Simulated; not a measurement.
**TiCrTe2O2: one candidate of a structure search**

Where does this trial cell of TiCrTe2O2 go when cell and atoms are let free?

Computed with an electronic-structure code (DFT PBE+D3(BJ), scalar-relativistic, plane waves, PAW, unless a step's input says otherwise).

1 further run of the same task is left out (it didn't finish).

## (1) Starting point

It takes space group P3m1 (No. 156, trigonal). Conventional cell: a = 3.388 Å, b = 3.388 Å, c = 23.000 Å, α = 90.00°, β = 90.00°, γ = 120.00°. Around Ti (site symmetry 3m) lie 6 O at 2.35 Å. Cr (site symmetry 3m) is surrounded by 6 Te at 2.55 Å. Te (site symmetry 3m) has 3 Cr at 2.55 Å in its first shell of neighbours. Around O (site symmetry 3m) lie 3 Ti at 2.35 Å.

Coordinates:

```cif
data_structure
_symmetry_space_group_name_H-M 'P 1'
_symmetry_Int_Tables_number 1
_cell_length_a 3.3882
_cell_length_b 3.3882
_cell_length_c 23.0000
_cell_angle_alpha 90.000
_cell_angle_beta 90.000
_cell_angle_gamma 120.000
_cell_volume 228.66
loop_
_atom_site_label
_atom_site_type_symbol
_atom_site_fract_x
_atom_site_fract_y
_atom_site_fract_z
_atom_site_occupancy
Ti1 Ti 0.00000 0.00000 0.63633 1
Cr1 Cr 0.00000 0.00000 0.37801 1
Te1 Te 0.33333 0.66667 0.30722 1
Te2 Te 0.66667 0.33333 0.44879 1
O1 O 0.33333 0.66667 0.57988 1
O2 O 0.66667 0.33333 0.69278 1
```

A structure generator made this guess: two kinds of sheet as a bilayer. The dimensions are guesses.

Only a and b are periodic; c spans vacuum, so the box's volume, pressure and space group aren't properties of the sheet.

## (2) The guess as it stands, on a coarse mesh

File input.yaml:

```yaml
crystal:
  lattice:
    - [3.38818574, 0.0, 0.0]
    - [-1.69409264, 2.93425472, 0.0]
    - [0.0, 0.0, 23.0]
  atoms:
    - { symbol: Ti, position: [0.0, 0.0, 0.63632671], spin: 1.0 }
    - { symbol: Cr, position: [0.0, 0.0, 0.37800577], spin: 3.0 }
    - { symbol: Te, position: [0.33333333, 0.66666667, 0.30722254] }
    - { symbol: Te, position: [0.66666667, 0.33333333, 0.448789] }
    - { symbol: O, position: [0.33333333, 0.66666667, 0.57987596] }
    - { symbol: O, position: [0.66666667, 0.33333333, 0.69277746] }
  periodic: [true, true, false]
basis:
  ecutwfc: 420
kpoints:
  mp_grid: { grid: [6, 6, 1] }
hamiltonian:
  xc: pbe
  dispersion: d3bj
scf:
  occupations: { method: gaussian, width: 0.1 }
  lower_state_search: "off"
output:
  forces: true
  stress: true
  eigenvalues: true
  populations: true
magnetization:
  spin_polarized: true
```

Started as:

```
dft run input.yaml --threads 1 --pin off --max-ram 2560MiB --backend cpu --events-out ev --progress --plain --runs-dir out
```

What it wrote, cut to the lines that bear on the results:

```text
[...]
SCF converged after 31 iterations
Magnetization: 2.3374 μB (36.1687 up, 33.8313 down)
Absolute magnetization: 2.8906 μB (∫|ρ↑−ρ↓|, with the PAW one-centre terms)
Spin contamination: 0.1625 ħ² per cell (⟨S²⟩ above its minimum at these occupations)
Per-site moments (μB) at R_I (Å): [(0.0812748793891807, 0.9684844791474825), (2.2549564852526074, 1.049812996988018), (-0.07654425856935977, 1.0498129969880186), (-0.07159944627772025, 1.049812996988018), (-0.011183498707448105, 0.9684844791474825), (-0.010740881924903078, 0.9684844791474833)]
Free energy (F): -20973.743137 eV
[...]
E sigma→0 (E₀):  -20973.735753 eV
Entropy (-TS):   -0.014767 eV (-2.461 meV/atom)
Fermi energy:    -6.055934 eV
[...]
--- Forces (eV/Å), atoms counted from 1 ---
  atom   1  Ti     0.00000000     0.00000000     0.47326911
  atom   2  Cr     0.00000000     0.00000000     0.07329755
  atom   3  Te    -0.00000000    -0.00000000    -1.74580241
  atom   4  Te     0.00000000     0.00000000     1.86359982
  atom   5  O      0.00000000     0.00000000     3.91752586
  atom   6  O     -0.00000000    -0.00000000    -4.58190884
[...]
--- 2D stress c σ (N/m, compression-positive) ---
       -9.057103      -0.000000      -0.000000
        0.000000      -9.057103       0.000000
        0.000000       0.000000       0.000000
  P = ½ c Tr σ = -9.0571 N/m
--- Band table (eV; the first three rows and the last of 14) ---
[...]
  ° read free of the cell's end (the report's vacuum.weakly_bound_levels)
--- Löwdin populations: 6 sites ---
  site symbol       q [e]    m [muB]
     0     Ti     10.6182     0.1054
     1     Cr     13.8168     2.5230
     2     Te     15.9785    -0.1392
     3     Te     15.8630    -0.1332
     4      O      6.7307    -0.0133
     5      O      6.6376    -0.0123
  spilling = 0.005075 (of n_electrons = 70.000000)
```

Wall time 2.2 min (1 thread of Intel Xeon at 2.50GHz (Skylake/Cascade Lake), shared host); peak memory 0.75 GiB.

Per atom:

```csv
atom,moment in the atom's sphere (μB),Löwdin electrons
Ti1,0.08,10.62
Cr2,2.25,13.82
Te3,-0.08,15.98
Te4,-0.07,15.86
O5,-0.01,6.73
O6,-0.01,6.64
```

The Löwdin counts miss 0.36 of the 70 electrons, which the atomic orbitals do not span, so they are no charges.

Read-out: largest force 4.58 eV/Å, gap on this mesh none (metal). A guess like this is first relaxed loosely on the coarse mesh.

## (3) A loose first relaxation

input.yaml, as its differences from that of step 2:

```diff
@@ -30 +30,6 @@
   spin_polarized: true
+relax:
+  adjacent_minimum: "off"
+  f_tol: 0.04
+  max_steps: 70
+  cell: { stress_2d_tol: 0.16 }
```

Started as:

```
dft run input.yaml --threads 1 --pin off --max-ram 2560MiB --backend cpu --events-out ev --progress --plain --runs-dir out
```

What it wrote:

```text
Warning: crystal.periodic: the lattice vector that does not repeat stood 0.000° off the slab's normal, 23.000 Å along it as the deck builds it. The run solves the slab on a vector along the normal, 41.536 Å long, with every atom where it was (on the deck's vector they left 14.13 Å outside them, and the widest stretch free of ions among them is 3.02 Å). A fractional position that the run reports is one of the run's cell, which starts as this one, and not of the deck's: it goes into a deck with that cell's vectors. The slab on that cell runs as it stands in a deck that lists each atom with its symbol and moment, types crystal.periodic and leaves out crystal.checkpoint, crystal.saddle_side, crystal.structure_sha256, crystal.space_group, crystal.setting, crystal.reduce_to_primitive, crystal.supercell, crystal.defects and each atom's wyckoff. Where those keys changed the vectors of the plane, lay the indices of each lattice_plane and lattice_line anew on these rows. Along the normal they count this vector already. An outside_sphere can name other atoms there (type this run's as sites). In the order of the run's atom list the slab is: crystal.lattice: [[3.38818574, 0.0, 0.0], [-1.69409264, 2.93425472, 0.0], [0.0, -0.0, 41.53552632]]; position: [0.0, 0.0, 0.35236135488555903]; position: [0.0, 0.0, 0.20931798583743091]; position: [0.33333333000000004, 0.66666667, 0.17012227955319187]; position: [0.6666666700000001, 0.33333333, 0.24851369212166993]; position: [0.33333333000000004, 0.66666667, 0.3211021566754038]; position: [0.6666666700000001, 0.33333333, 0.3836205530957143];
[... 73 lines left out ...]
[... 77 lines left out ...]
relax step   5: F+E_penalty+E_count = -20976.92897917 eV  Δ(F+E_penalty+E_count) = -4.278e-2 eV  max|allowed force component| = 2.500e-1 eV/Å  Δτ_max = 0.1636 Å  P = -0.732 N/m  Ω = 361.073 Å³  energy of the carried Pulay correction = +2.316e-2 eV  fix = [c, alpha, beta]  reactions: c -0.000 N/m  (15 SCF iters, dr2 threshold 6.00e-7 eV, accepted)
[... 99 lines left out ...]
relax step  10: F+E_penalty+E_count = -20976.93419678 eV  Δ(F+E_penalty+E_count) = -4.246e-4 eV  max|allowed force component| = 6.331e-3 eV/Å  Δτ_max = 0.0049 Å  P = -0.014 N/m  Ω = 359.272 Å³  energy of the carried Pulay correction = +2.732e-4 eV  fix = [c, alpha, beta]  reactions: c -0.000 N/m  (10 SCF iters, dr2 threshold 5.80e-8 eV, accepted)
[... 20 lines left out ...]
relax step  11: F+E_penalty+E_count = -20976.93401200 eV  Δ(F+E_penalty+E_count) = +1.848e-4 eV  max|allowed force component| = 6.343e-3 eV/Å  Δτ_max = 0.0000 Å  P = -0.019 N/m  Ω = 359.272 Å³  fix = [c, alpha, beta]  reactions: c -0.000 N/m  stress off target by 1.89e-2 N/m on what of the cell is left free  SCF on the basis re-selected at this cell (its energy is not comparable with the rows above)  (15 SCF iters)
[... 1 line left out ...]
SCF converged after 15 iterations
Magnetization: 1.9722 μB (35.9861 up, 34.0139 down)
Absolute magnetization: 2.1355 μB (∫|ρ↑−ρ↓|, with the PAW one-centre terms)
Spin contamination: 0.0947 ħ² per cell (⟨S²⟩ above its minimum at these occupations)
Per-site moments (μB) at R_I (Å): [(0.005868719042185926, 0.8347759979130813), (1.8158846755305433, 1.0885052891182654), (-0.01293605070437668, 1.0917969289346083), (-0.0212050924582098, 1.0885052891182654), (0.0006017259273326051, 0.8440386296196334), (-0.0003866436040857431, 0.8347759979130813)]
Free energy (F): -20976.934012 eV
Harris-Foulkes:  -20976.934012 eV  (|F-HF|=2.04e-10)
Internal energy: -20976.914319 eV  (E = F + TS)
E sigma→0 (E₀):  -20976.924165 eV
Entropy (-TS):   -0.019693 eV (-3.282 meV/atom)
Fermi energy:    -4.639564 eV
--- Per-component energies (eV) ---
  E_band       = -2024.372606
  E_kinetic    = 1329.507316
  E_local      = -354345.668421  (includes V_loc(G=0)·N_el)
  E_nonlocal   = -439.046411
  E_hartree    = 176685.853475
  E_xc         = -635.723515
  E_vxc        = -699.888790  (∫ρ·V_xc dr)
  E_paw        = -11883.170142  (= ΣΔE_a)
  E_vpaw       = -1240.986708  (= ΣTr[D̂ρ^β])
  E_aug_tail   = 0.005045  (compensation charges beyond the density's cutoff)
  E_ewald      = 168313.171972
  E_disp       = -1.843637  (pairwise vdW)
  E_smearing   = -0.019693  (= −TS)
  E_closure    = -0.000000  (closes the sum)
  Σ components = -20976.934012   (vs F -20976.934012, Δ=0.00e0)
--- Forces (eV/Å), atoms counted from 1 ---
  atom   1  Ti     0.00000000    -0.00000000    -0.00482196
  atom   2  Cr    -0.00000000     0.00000000    -0.00168930
  atom   3  Te    -0.00000000     0.00000000    -0.00374236
  atom   4  Te     0.00000000    -0.00000000     0.00523634
  atom   5  O     -0.00000000     0.00000000    -0.00132583
  atom   6  O      0.00000000    -0.00000000     0.00634246
  max |Σ_I F_I| component: 6.55e-7 eV/Å
--- 2D stress c σ (N/m, compression-positive) ---
       -0.018855      -0.000000       0.000000
       -0.000000      -0.018855      -0.000000
        0.000000      -0.000000      -0.000000
  P = ½ c Tr σ = -0.0189 N/m
--- Band table (eV; the first three rows and the last of 14) ---
[... 4 lines left out ...]
  ° read free of the cell's end (the report's vacuum.weakly_bound_levels)
--- Relaxed structure (9 steps of the walk, 9 accepted, 2 SCFs on fresh bases) ---
  F+E_penalty+E_count = -20976.93401200 eV   max|allowed force component| = 6.343e-3 eV/Å   (the final SCF, on the basis selected at the relaxed cell)
  cell:  # Å, volume = 359.2720 Å³
    - [3.1603595122379144, -1.238615478074487e-7, 4.2427925499416793e-82]
    - [-1.5801796488517104, 2.736951684620605, -8.904426329744789e-81]
    - [5.20120435760473e-81, -1.2304272315383852e-79, 41.53552632]
  atoms:
    - { symbol: Ti, position: [-8.198216568510217e-19, -4.099108562514641e-19, 0.3514578138256391] }
    - { symbol: Cr, position: [1.2695869260791148e-18, 6.347935061312046e-19, 0.21071722176546953] }
    - { symbol: Te, position: [0.3333333333333335, 0.6666666666666667, 0.1645560054839156] }
    - { symbol: Te, position: [0.6666666666666667, 0.3333333333333334, 0.2566128640737611] }
    - { symbol: O, position: [0.3333333333333335, 0.6666666666666667, 0.3291638996169264] }
    - { symbol: O, position: [0.6666666666666667, 0.3333333333333334, 0.37253021740325837] }
--- Löwdin populations: 6 sites ---
  site symbol       q [e]    m [muB]
     0     Ti     10.6118     0.0089
     1     Cr     13.8994     1.9890
     2     Te     15.9156    -0.0015
     3     Te     15.8376    -0.0229
     4      O      6.7104    -0.0002
     5      O      6.6621    -0.0005
  spilling = 0.005188 (of n_electrons = 70.000000)
```

It took 14 min on 1 thread of Intel Xeon at 2.50GHz (Skylake/Cascade Lake), shared host; peak memory 0.79 GiB.

Step by step:

```csv
step,energy from step 1 (eV/cell),largest force component (eV/Å),area (Å²)
1,0.0000,4.5819,9.942
2,-1.6281,3.2048,9.861
3,-2.7196,1.1667,9.612
4,-3.1431,0.9281,8.771
5,-3.1858,0.2500,8.693
6,-3.1994,0.1236,8.645
7,-3.2019,0.0310,8.672
8,-3.2023,0.0099,8.664
9,-3.1906,0.0105,8.664
10,-3.1911,0.0063,8.650
11,-3.1909,0.0063,8.650
```

Step 1 is the start. The plane-wave basis is chosen anew at steps 9, 11, where the geometry repeats and the energy can jump. The program itself set the box along c to 41.5 Å, to cut off the images.

```csv
,before,after
a (Å),3.388,3.160
b (Å),3.388,3.160
γ (°),120.0,120.0
area (Å²/atom),1.66,1.44
thickness between outermost nuclei (Å),8.87,8.64
shortest distance (Å),2.348,2.024
layer group,p3m1 (No. 69),p3m1 (No. 69)
```

Per atom:

```csv
atom,moment in the atom's sphere (μB),Löwdin electrons
Ti1,0.01,10.61
Cr2,1.82,13.90
Te3,-0.01,15.92
Te4,-0.02,15.84
O5,0.00,6.71
O6,0.00,6.66
```

The Löwdin counts miss 0.36 of the 70 electrons, which the atomic orbitals do not span, so they are no charges.

[end of part 1 of 2]
